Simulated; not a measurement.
# CO on a GaAs(110) slab cut from the F-43m phase: a line through an energy map, part 2 of 2

Aim: follow the energy of CO on a GaAs(110) slab cut from the F-43m phase (6 atoms of substrate and one adsorbate in a 1 × 1 cell) along one coordinate, position of O7 along the second surface vector, from above As6, with the other held at position of O7 along the first surface vector, from above As6 = 0.333.

DFT PBE+D3(BJ), scalar-relativistic, plane waves, PAW. The steps go on from the part before.

## (6) The run at (2/6, 3/6) of the map's two axes

Contents of input.yaml:

```yaml
crystal:
  lattice:
    - [4.0137031111, 0.0, 0.0]
    - [0.0, 5.6762333751, 0.0]
    - [0.0, 0.0, 23.3352699083]
  atoms:
    - { symbol: Ga, position: [0.5, 0.5, 0.1714143447] }
    - { symbol: As, position: [0.0, 0.25, 0.1714143447] }
    - { symbol: Ga, position: [0.0, 0.0653835255, 0.2680035048] }
    - { symbol: As, position: [0.5, 0.8102208698, 0.2504948966] }
    - { symbol: Ga, position: [0.5, 0.4894639609, 0.3228546357] }
    - { symbol: As, position: [0.0, 0.2887573198, 0.3593388866] }
    - { symbol: O, position: [0.3333333333, 0.7887573198, 0.5221825141] }
    - { symbol: C, position: [0.3333333333, 0.7887573198, 0.5714641382] }
basis:
  ecutwfc: 420
kpoints:
  mp_grid: { grid: [7, 5, 1] }
hamiltonian:
  xc: pbe
  pseudopotentials: { kind: paw, paw: { folder: soft_1 } }
  dispersion: d3bj
scf:
  occupations: { method: gaussian, width: 0.05 }
output:
  forces: true
  eigenvalues: true
  write_density: true
  write_potential: true
  elf: true
  volumetric_format: npy
efield:
  axis: 3
  dipole_correction: true
  ramp_width: 0.04
```

Launch:

```sh
> dft run input.yaml --threads 2 --pin off --max-ram 6144MiB --backend cpu --events-out ev --progress --plain --runs-dir out
```

The program printed:

```text
Warning: RAYON_NUM_THREADS=2 ignored (pool sized by the plan → 2); use --threads N
Engine: dft, x86_64-unknown-linux-gnu
Pseudopotentials: kind: paw
Pseudopotential: Ga, paw, valence charge 13, recommended cutoff 420 eV (normal), <dir>
Pseudopotential: As, paw, valence charge 15, recommended cutoff 420 eV (normal), <dir>
Pseudopotential: O, paw, valence charge 6, recommended cutoff 420 eV (normal), <dir>
Pseudopotential: C, paw, valence charge 4, recommended cutoff 420 eV (normal), <dir>
Functional definition: PBE
  parameter kappa = 0.804
  parameter beta = 0.06672455060314922
  exchange = pbe_x(kappa = kappa, mu = beta*pi^2/3)
  correlation = pbe_c(beta = beta)
Crystal: 8 atoms, lattice volume = 531.641 Å³
Basis set: ecut = 420 eV, 10439 PW (Γ), exchange–correlation on 54×80×320 points (8 copies of the dense FFT grid, shifted against one another)
Bands: 57, of which v1, the nominal top of the filled ones, is band 47 counted from 1 (46 counted from 0)
Symmetry: 1 space group operations
Space group: P1 (ITA 1), of the structure as read, at distance tolerance 8.1e-5 Å
k-points: 18 of 35 (time reversal used)
Non-local potential: Ga, projectors of the file, l = 0: 2, l = 1: 2, l = 2: 3, l = 3: 1
Non-local potential: As, projectors of the file, l = 0: 2, l = 1: 2, l = 2: 3, l = 3: 1
Non-local potential: O, projectors of the file, l = 0: 2, l = 1: 2, l = 2: 1
Non-local potential: C, projectors of the file, l = 0: 2, l = 1: 2, l = 2: 1
PAW form: soft (Blöchl's): semilocal exchange-correlation on the pseudo side does not see the compensation charge
PAW one-centre angular grid: Ga, 590 points (default); XC on 64 Gauss nodes
PAW one-centre angular grid: As, 590 points (default); XC on 64 Gauss nodes
PAW one-centre angular grid: O, 110 points (default); XC on 64 Gauss nodes
PAW one-centre angular grid: C, 110 points (default); XC on 64 Gauss nodes
Initial wavefunctions: pseudopotential atomic-orbital guess
Functional: x = pbe(κ = 0.804, μ = 0.2195149727645171), c = pbe(β = 0.06672455060314922)
SCF iter   1: F=—  HF=-26736.944549 eV  |F-HF|=—  |Δ(HF+E_count)|=         —  Δρ=3.23e-2  dr2=5.59e0  ethr=3.10e-3  p=0.000 e·Å  D=1.46e-6 V/Å  ΔV_dip=-0.00 eV  dr2_dipole=3.48e-3  V_vac-E_F(+/−)=5.72/5.72 eV  ⟨swp⟩=7.4  Hψ=4364  notcnv=0
efield: sawtooth ramp at fractional position 0.8514 (placed from the atoms, in the widest stretch of the axis that holds none; the zero of the levels goes with the place), width 0.0400; the density the first Hamiltonian is built on has a dipole p = 0.000 e·Å; the dipole correction subtracts the counter field D = 1.46e-6 V/Å, which shifts the + side's vacuum level by -0.00 eV against the − side's; the planar-averaged density in the ramp window peaks in size at 2.0e-6 e/Å³
preconditioner: auto → Resta (q_TF=auto, 2.044 Å⁻¹)  ε∞=2.0  [insulator: Δε(μ)=1.127 eV  Ē_g=12.763 eV  σ=0.050 eV  W_gap=1.00  n_scr=78 (ndim 8)  ℏωp=12.7 eV  f_vac=0.604  D(μ)=0.00/eV (n_scr^D=0)  ε∞_Penn≈2.0  vacuum switching on, ρ_ref=1.2e-2 e/Å³]
SCF iter   2: F=—  HF=-26735.661553 eV  |F-HF|=—  |Δ(HF+E_count)|=    1.28e0  Δρ=1.77e-2  dr2=1.35e0  ethr=3.10e-3  p=-0.031 e·Å  D=-1.07e-2 V/Å  ΔV_dip=0.25 eV  dr2_dipole=1.72e-3  V_vac-E_F(+/−)=4.97/4.72 eV  ⟨swp⟩=3.0  Hψ=2020  notcnv=0  defer=52
SCF iter   3: F=—  HF=-26735.541312 eV  |F-HF|=—  |Δ(HF+E_count)|=   1.20e-1  Δρ=1.13e-2  dr2=8.84e-1  ethr=1.43e-3  p=-0.044 e·Å  D=-1.51e-2 V/Å  ΔV_dip=0.35 eV  dr2_dipole=2.68e-2  V_vac-E_F(+/−)=5.21/4.86 eV  ⟨swp⟩=3.0  Hψ=1976  notcnv=0  defer=56
SCF iter   4: F=—  HF=-26735.412239 eV  |F-HF|=—  |Δ(HF+E_count)|=   1.29e-1  Δρ=3.00e-3  dr2=1.55e-1  ethr=9.40e-4  p=-0.112 e·Å  D=-3.82e-2 V/Å  ΔV_dip=0.89 eV  dr2_dipole=4.34e-2  V_vac-E_F(+/−)=5.25/4.36 eV  ⟨swp⟩=3.0  Hψ=1996  notcnv=0  defer=52
SCF iter   5: F=—  HF=-26735.400832 eV  |F-HF|=—  |Δ(HF+E_count)|=   1.14e-2  Δρ=2.05e-3  dr2=5.04e-2  ethr=1.65e-4  p=-0.034 e·Å  D=-1.16e-2 V/Å  ΔV_dip=0.27 eV  dr2_dipole=1.51e-2  V_vac-E_F(+/−)=4.84/4.57 eV  ⟨swp⟩=3.4  Hψ=1319  notcnv=0  defer=52
SCF iter   6: F=—  HF=-26735.395590 eV  |F-HF|=—  |Δ(HF+E_count)|=   5.24e-3  Δρ=7.99e-4  dr2=4.42e-3  ethr=5.36e-5  p=-0.058 e·Å  D=-1.98e-2 V/Å  ΔV_dip=0.46 eV  dr2_dipole=7.21e-4  V_vac-E_F(+/−)=4.94/4.47 eV  ⟨swp⟩=2.1  Hψ=1525  notcnv=0  defer=52
SCF iter   7: F=—  HF=-26735.395711 eV  |F-HF|=—  |Δ(HF+E_count)|=   1.21e-4  Δρ=2.47e-4  dr2=3.28e-4  ethr=4.70e-6  p=-0.063 e·Å  D=-2.15e-2 V/Å  ΔV_dip=0.50 eV  dr2_dipole=4.28e-5  V_vac-E_F(+/−)=4.94/4.44 eV  ⟨swp⟩=2.3  Hψ=1219  notcnv=0  defer=52
SCF iter   8: F=—  HF=-26735.395853 eV  |F-HF|=—  |Δ(HF+E_count)|=   1.42e-4  Δρ=7.34e-5  dr2=2.21e-5  ethr=3.48e-7  p=-0.065 e·Å  D=-2.22e-2 V/Å  ΔV_dip=0.52 eV  dr2_dipole=2.10e-7  V_vac-E_F(+/−)=4.95/4.43 eV  ⟨swp⟩=2.0  Hψ=1546  notcnv=0  defer=52
SCF iter   9: F=—  HF=-26735.395959 eV  |F-HF|=—  |Δ(HF+E_count)|=   1.06e-4  Δρ=2.10e-5  dr2=2.15e-6  ethr=2.35e-8  p=-0.066 e·Å  D=-2.23e-2 V/Å  ΔV_dip=0.52 eV  dr2_dipole=5.06e-9  V_vac-E_F(+/−)=4.95/4.43 eV  ⟨swp⟩=2.0  Hψ=1528  notcnv=0  defer=52
SCF iter  10: F=—  HF=-26735.395961 eV  |F-HF|=—  |Δ(HF+E_count)|=   1.56e-6  Δρ=6.93e-6  dr2=2.06e-7  ethr=2.29e-9  p=-0.065 e·Å  D=-2.23e-2 V/Å  ΔV_dip=0.52 eV  dr2_dipole=1.95e-9  V_vac-E_F(+/−)=4.95/4.43 eV  ⟨swp⟩=2.0  Hψ=1546  notcnv=0  defer=52
SCF iter  11: F=-26735.395961 eV  HF=-26735.395961 eV  |F-HF|=5.78e-8  |Δ(HF+E_count)|=   1.27e-7  Δρ=2.27e-6  dr2=5.39e-8  ethr=1.06e-10  p=-0.065 e·Å  D=-2.23e-2 V/Å  ΔV_dip=0.52 eV  dr2_dipole=1.12e-11  V_vac-E_F(+/−)=4.95/4.43 eV  ⟨swp⟩=18.3  Hψ=8141  notcnv=0
SCF 1 converged in 11 iterations: F = -26735.395961 eV  dr2 = 5.39e-8
WARN: The output density's exchange-correlation potential varies sharply where the density is thin. Do not read a vacuum level from v_tot or v_xc, or from such a field of the output density. On a cell that repeats whose density bears no net charge and no dipole along the vacuum's axis use v_es (v_loc + v_h of the components); under efield.dipole_correction with no amplitude use v_es + v_field, which holds any external_charges[].barrier, or the levels of the report's work_function block, which leave it out; under a non-zero efield.amplitude the vacuum is tilted and has no level; on a cell that repeats and bears such a dipole with no correction it is tilted too, and efield.dipole_correction with no amplitude gives each side of its ramp a level where efield: is served; in a cell that repeats whose density bears a net charge (total_charge, or a fill off its count) it is curved and has none; of a slab under crystal.periodic whose density bears no net charge use v_es, which has a level on each side, short of where the two are joined; of another it falls or rises all the way out and has none; of a slab beside external_charges read slab_vacuum_level instead, which it has where they leave it neutral. The grid or the basis barely resolves most such structure, and the values can differ between equally converged runs; as a rule a tighter scf.convergence.dr2_threshold does not remove it. Where the density itself ripples (under the LDA too) a higher basis.ecutwfc lessens it. The files hold the spikes' plane waves up to the density's cutoff. Files: v_tot_of_output_density and the like, and their columns of v_z.tsv (output.write_potential); v_xc_of_output_density and the like, and their columns of v_comp_z.tsv (output.write_potential_components). Measured: with its Gaussian average of σ = 0.25 Å subtracted twice, the exchange-correlation potential is over 0.1 eV at 3640 of the grid points where the equally averaged density (valence and model cores) is under 1e-3 e/Å³, and 1.31 eV at the most among them, at an averaged density of 1.1e-4 e/Å³. The input density's (outcome.potential() and, of a run that writes arrays, v_tot and v_xc) is over 0.1 eV, so measured, at 3642 points of its own thin density, 1.31 eV at the most. See output.write_potential in the manual, Limitations
SCF converged after 11 iterations
Free energy (F): -26735.395961 eV
Harris-Foulkes:  -26735.395961 eV  (|F-HF|=5.78e-8)
Internal energy: -26735.395961 eV  (E = F + TS)
E sigma→0 (E₀):  -26735.395961 eV
Fermi energy:    -1.025413 eV
Dipole field:    D = -0.022274 V/Å  (p = -0.065443 e·Å, saw-weighted, corrected)
Work function:   Φ+ = 4.9487 eV   Φ− = 4.4289 eV
Levels:          The Fermi level and band energies are counted from a zero that moves with the ramp; work functions are not
--- Per-component energies (eV) ---
  E_band       = -1823.044138
  E_kinetic    = 864.238330
  E_local      = -70155.899010  (includes V_loc(G=0)·N_el)
  E_nonlocal   = -1385.188763
  E_hartree    = 35488.984156
  E_xc         = -511.717568
  E_vxc        = -526.733214  (∫ρ·V_xc dr)
  E_paw        = -12268.596982  (= ΣΔE_a)
  E_vpaw       = -1593.349201  (= ΣTr[D̂ρ^β])
  E_aug_tail   = 0.000114  (compensation charges beyond the density's cutoff)
  E_efield     = 0.000729  (sawtooth field / dipole correction)
  E_vefield    = -4.088182  (∫n·V_field dr)
  E_ewald      = 21234.022043
  E_disp       = -1.239008  (pairwise vdW)
  E_smearing   = -0.000000  (= −TS)
  E_closure    = -0.000000  (closes the sum)
  Σ components = -26735.395961   (vs F -26735.395961, Δ=0.00e0)
--- Forces (eV/Å), atoms counted from 1 ---
  atom   1  Ga    -0.00001597    -0.32151312     1.04270187
  atom   2  As     0.00001534     0.32966313    -1.04666107
  atom   3  Ga    -0.00018632    -0.00586192     0.01349098
  atom   4  As    -0.00006212     0.00065105    -0.00646643
  atom   5  Ga    -0.00038407     0.00252698     0.01447037
  atom   6  As     0.00056289    -0.00322454     0.01420208
  atom   7  O      0.00080662    -0.00391170     1.51664773
  atom   8  C     -0.00073609     0.00166447    -1.54835939
  max |Σ_I F_I| component: 2.61e-5 eV/Å
--- Band table (eV; the first three rows and the last of 18) ---
  k-point 0: bands = ["-36.4658", "-36.4556", "-36.4504", "-36.4365", "-36.4349", "-36.0474", "-36.0384", "-36.0136", "-36.0007", "-35.9915", "-35.9566", "-35.9556", "-35.8792", "-35.8673", "-35.8452", "-25.4761", "-16.1850", "-16.1339", "-16.1175", "-16.0890", "-16.0638", "-16.0525", "-16.0218", "-15.9969", "-15.9876", "-15.9662", "-15.8965", "-15.8436", "-15.8393", "-15.8053", "-15.8033", "-13.1033", "-11.8533", "-11.1734", "-10.5974", "-8.1116", "-7.9930", "-7.3535", "-5.6837", "-5.6057", "-4.7227", "-3.8882", "-3.2015", "-2.5486", "-2.1120", "-2.0890", "-1.2277", "-0.4771", "0.3951", "1.0874", "1.3606", "1.6700", "1.7817", "1.9409", "2.6602", "3.1835", "3.2567"]
  k-point 1: bands = ["-36.4658", "-36.4556", "-36.4504", "-36.4365", "-36.4349", "-36.0474", "-36.0384", "-36.0136", "-36.0007", "-35.9915", "-35.9566", "-35.9556", "-35.8792", "-35.8673", "-35.8452", "-25.4761", "-16.1865", "-16.1337", "-16.1179", "-16.0884", "-16.0636", "-16.0526", "-16.0208", "-15.9963", "-15.9867", "-15.9664", "-15.8987", "-15.8447", "-15.8399", "-15.8048", "-15.8030", "-12.9732", "-11.8425", "-11.4223", "-10.5972", "-8.1158", "-7.9927", "-7.1679", "-5.9386", "-5.5998", "-4.8649", "-3.4277", "-3.0642", "-2.6019", "-2.0966", "-2.0189", "-1.4823", "-0.1921", "0.3801", "0.9936", "1.2850", "1.4921", "1.7828", "1.8124", "2.4712", "3.3009", "3.4904"]
  k-point 2: bands = ["-36.4658", "-36.4556", "-36.4504", "-36.4365", "-36.4349", "-36.0474", "-36.0384", "-36.0136", "-36.0007", "-35.9915", "-35.9566", "-35.9556", "-35.8792", "-35.8673", "-35.8452", "-25.4761", "-16.1888", "-16.1333", "-16.1185", "-16.0876", "-16.0633", "-16.0527", "-16.0189", "-15.9954", "-15.9855", "-15.9665", "-15.9021", "-15.8465", "-15.8408", "-15.8041", "-15.8027", "-12.6152", "-12.0335", "-11.7388", "-10.5967", "-8.1225", "-7.9924", "-6.8393", "-6.3200", "-5.5900", "-5.0123", "-3.0822", "-2.6871", "-2.2791", "-2.1188", "-1.9835", "-1.7523", "-0.4791", "0.3685", "0.8707", "1.1775", "1.5991", "1.7850", "1.9373", "2.5858", "3.5672", "3.7322"]
  k-point 17: bands = ["-36.4657", "-36.4556", "-36.4507", "-36.4354", "-36.4352", "-36.0463", "-36.0387", "-36.0140", "-36.0007", "-35.9912", "-35.9560", "-35.9557", "-35.8791", "-35.8676", "-35.8448", "-25.4676", "-16.1692", "-16.1168", "-16.1115", "-16.0941", "-16.0824", "-16.0814", "-16.0488", "-15.9909", "-15.9891", "-15.9477", "-15.8851", "-15.8608", "-15.8272", "-15.8137", "-15.7964", "-11.8960", "-11.3038", "-10.9761", "-10.5674", "-8.2154", "-8.0859", "-7.3875", "-7.1575", "-6.7498", "-5.4059", "-4.2887", "-3.6265", "-3.4545", "-3.0326", "-2.4248", "-1.7179", "-0.7707", "0.4621", "1.0144", "1.0601", "1.4624", "1.6042", "2.1150", "2.7333", "3.6412", "4.2280"]
```

Wall time 26 s (2 threads of Intel Xeon Platinum 8488C (Sapphire Rapids), shared host); peak memory 0.99 GiB.

Read from this run: gap on the mesh 0.41 eV (a mesh can miss band crossings, so it may be none); dipole along +c -0.065 e·Å per cell.

Density in a lattice plane of the grid's cell (edges 4.01 and 23.34 Å, at 0.789 of the third edge), which holds As and O and C.

Ten even steps from '0' (0.00 e/Å³) to '9' (34.76 e/Å³):
```
000000
000000
000000
000000
000000
000000
000000
000000
001000
000000
000000
000000
000000
000000
000900
000000
000000
000000
000000
000000
```
Columns run along the first of these edges and rows up along the second, over one cell in 6 and 20 even steps from the bottom left corner. Atoms in the plane (fractional): As at (0.50, 0.25), O at (0.33, 0.52), C at (0.33, 0.57).

ELF in the same plane.

Values, 12 rows by 6 columns:
```
0.00 0.00 0.00 0.00 0.00 0.00
0.00 0.00 0.00 0.00 0.00 0.00
0.00 0.00 0.00 0.00 0.00 0.00
0.03 0.81 0.92 0.81 0.03 0.00
0.58 0.89 0.71 0.89 0.58 0.00
0.25 0.82 0.89 0.82 0.26 0.00
0.00 0.00 0.00 0.00 0.00 0.00
0.02 0.04 0.17 0.28 0.17 0.04
0.16 0.57 0.55 0.09 0.55 0.57
0.01 0.04 0.25 0.40 0.25 0.04
0.00 0.00 0.01 0.01 0.01 0.00
0.00 0.00 0.00 0.00 0.00 0.00
```
Columns run along the first of these edges and rows up along the second, over one cell in 6 and 12 even steps from the bottom left corner. Atoms in the plane (fractional): As at (0.50, 0.25), O at (0.33, 0.52), C at (0.33, 0.57).

Both are smooth fields of the valence electrons: close to the nuclei they are not physical.

Maxima of ELF outside the ion cores: 1.00 beside C, off the lines to its neighbours, 0.8 Å from C; 0.92 beside O, off the lines to its neighbours, 0.6 Å from O; 0.90 beside As, off the lines to its neighbours, 1.4 Å from As.

## (7) The run at (2/6, 4/6) of the map's two axes

Changes to input.yaml since step 6:

```diff
@@ -12,4 +12,4 @@
     - { symbol: As, position: [0.0, 0.2887573198, 0.3593388866] }
-    - { symbol: O, position: [0.3333333333, 0.7887573198, 0.5221825141] }
-    - { symbol: C, position: [0.3333333333, 0.7887573198, 0.5714641382] }
+    - { symbol: O, position: [0.3333333333, 0.9554239865, 0.5221825141] }
+    - { symbol: C, position: [0.3333333333, 0.9554239865, 0.5714641382] }
 basis:
@@ -27,6 +27,2 @@
   eigenvalues: true
-  write_density: true
-  write_potential: true
-  elf: true
-  volumetric_format: npy
 efield:
```

Launch:

```sh
> dft run input.yaml --threads 2 --pin off --max-ram 6144MiB --backend cpu --events-out ev --progress --plain --runs-dir out
```

The program printed, shortened:

```text
Warning: RAYON_NUM_THREADS=2 ignored (pool sized by the plan → 2); use --threads N
[...]
[... 6 set-up lines as earlier in the session ...]
[...]
Crystal: 8 atoms, lattice volume = 531.641 Å³
Basis set: ecut = 420 eV, 10439 PW (Γ), exchange–correlation on 54×80×320 points (8 copies of the dense FFT grid, shifted against one another)
Bands: 57, of which v1, the nominal top of the filled ones, is band 47 counted from 1 (46 counted from 0)
[... 2 set-up lines as earlier in the session ...]
[...]
SCF converged after 11 iterations
Free energy (F): -26735.394924 eV
[...]
E sigma→0 (E₀):  -26735.394924 eV
Fermi energy:    -1.027351 eV
Dipole field:    D = -0.022615 V/Å  (p = -0.066443 e·Å, saw-weighted, corrected)
Work function:   Φ+ = 4.9573 eV   Φ− = 4.4296 eV
Levels:          The Fermi level and band energies are counted from a zero that moves with the ramp; work functions are not
[...]
--- Forces (eV/Å), atoms counted from 1 ---
  atom   1  Ga    -0.00000129    -0.32180527     1.04205733
  atom   2  As     0.00002644     0.33028564    -1.04661149
  atom   3  Ga    -0.00015287    -0.00522940     0.01232599
  atom   4  As    -0.00027009     0.00157227    -0.00593402
  atom   5  Ga     0.00028491     0.00068025     0.00967724
  atom   6  As    -0.00076876    -0.00545158     0.01723249
  atom   7  O      0.00193318    -0.00369816     1.52200049
  atom   8  C     -0.00105115     0.00363409    -1.55071993
[...]
--- Band table (eV; the first three rows and the last of 18) ---
[...]
```

Run time: 25 s. Hardware: 2 threads of Intel Xeon Platinum 8488C (Sapphire Rapids), shared host; peak memory 0.98 GiB.

This gives gap on the mesh 0.41 eV (a mesh can miss band crossings, so it may be none); dipole along +c -0.066 e·Å per cell.

## (8) The run at (2/6, 5/6) of the map's two axes

Changes to input.yaml since step 7:

```diff
@@ -12,4 +12,4 @@
     - { symbol: As, position: [0.0, 0.2887573198, 0.3593388866] }
-    - { symbol: O, position: [0.3333333333, 0.9554239865, 0.5221825141] }
-    - { symbol: C, position: [0.3333333333, 0.9554239865, 0.5714641382] }
+    - { symbol: O, position: [0.3333333333, 1.1220906532, 0.5221825141] }
+    - { symbol: C, position: [0.3333333333, 1.1220906532, 0.5714641382] }
 basis:
```

Launch:

```sh
> dft run input.yaml --threads 2 --pin off --max-ram 6144MiB --backend cpu --events-out ev --progress --plain --runs-dir out
```

The program printed, shortened:

```text
[...]
SCF converged after 11 iterations
Free energy (F): -26735.395387 eV
[...]
E sigma→0 (E₀):  -26735.395387 eV
Fermi energy:    -1.021196 eV
Dipole field:    D = -0.022152 V/Å  (p = -0.065084 e·Å, saw-weighted, corrected)
Work function:   Φ+ = 4.9475 eV   Φ− = 4.4306 eV
Levels:          The Fermi level and band energies are counted from a zero that moves with the ramp; work functions are not
[...]
--- Forces (eV/Å), atoms counted from 1 ---
  atom   1  Ga    -0.00001603    -0.32282820     1.04155971
  atom   2  As     0.00010828     0.33081793    -1.04764642
  atom   3  Ga    -0.00053125    -0.00294975     0.01098940
  atom   4  As    -0.00052923     0.00209037    -0.00522673
  atom   5  Ga     0.00112084    -0.00336883     0.00625891
  atom   6  As    -0.00368786    -0.00474545     0.01798391
  atom   7  O      0.00543777    -0.00122215     1.52757173
  atom   8  C     -0.00190192     0.00219860    -1.55145779
[...]
--- Band table (eV; the first three rows and the last of 18) ---
[...]
```

Wall time 25 s (2 threads of Intel Xeon Platinum 8488C (Sapphire Rapids), shared host); peak memory 0.99 GiB.

From the log: gap on the mesh 0.41 eV (a mesh can miss band crossings, so it may be none); dipole along +c -0.065 e·Å per cell.

## (9) What came out

What follows sums up all 2 parts.

| position of O7 along the second surface vector, from above As6 | step | energy (meV) | slope (meV per unit fraction) |
| --- | --- | --- | --- |
| 0.000 | 3 | 2.1 | −14.2 |
| 0.167 | 4 | 0.0 | −6.9 |
| 0.333 | 5 | 0.7 | 13.5 |
| 0.500 | 6 | 3.2 | 12.8 |
| 0.667 | 7 | 4.3 | 0.4 |
| 0.833 | 8 | 3.8 | −5.5 |

Energies count from the lowest point of the line. Slopes come from the forces (and the stress, where the cell changes), not from differences of energies.

In words: The lowest point of the line is at 0.167. Energies and slopes round the minimum, fitted together, put the minimum at 0.2191, with a curvature of about 140 meV per (unit fraction)². The highest point computed, at 0.667, lies 4.3 meV above the lowest. This is one cut through a surface in two coordinates; the map's lowest point lies off it. The host is rigid and the atom is kept to this plane, so wells and barriers of the map are not those of diffusion.
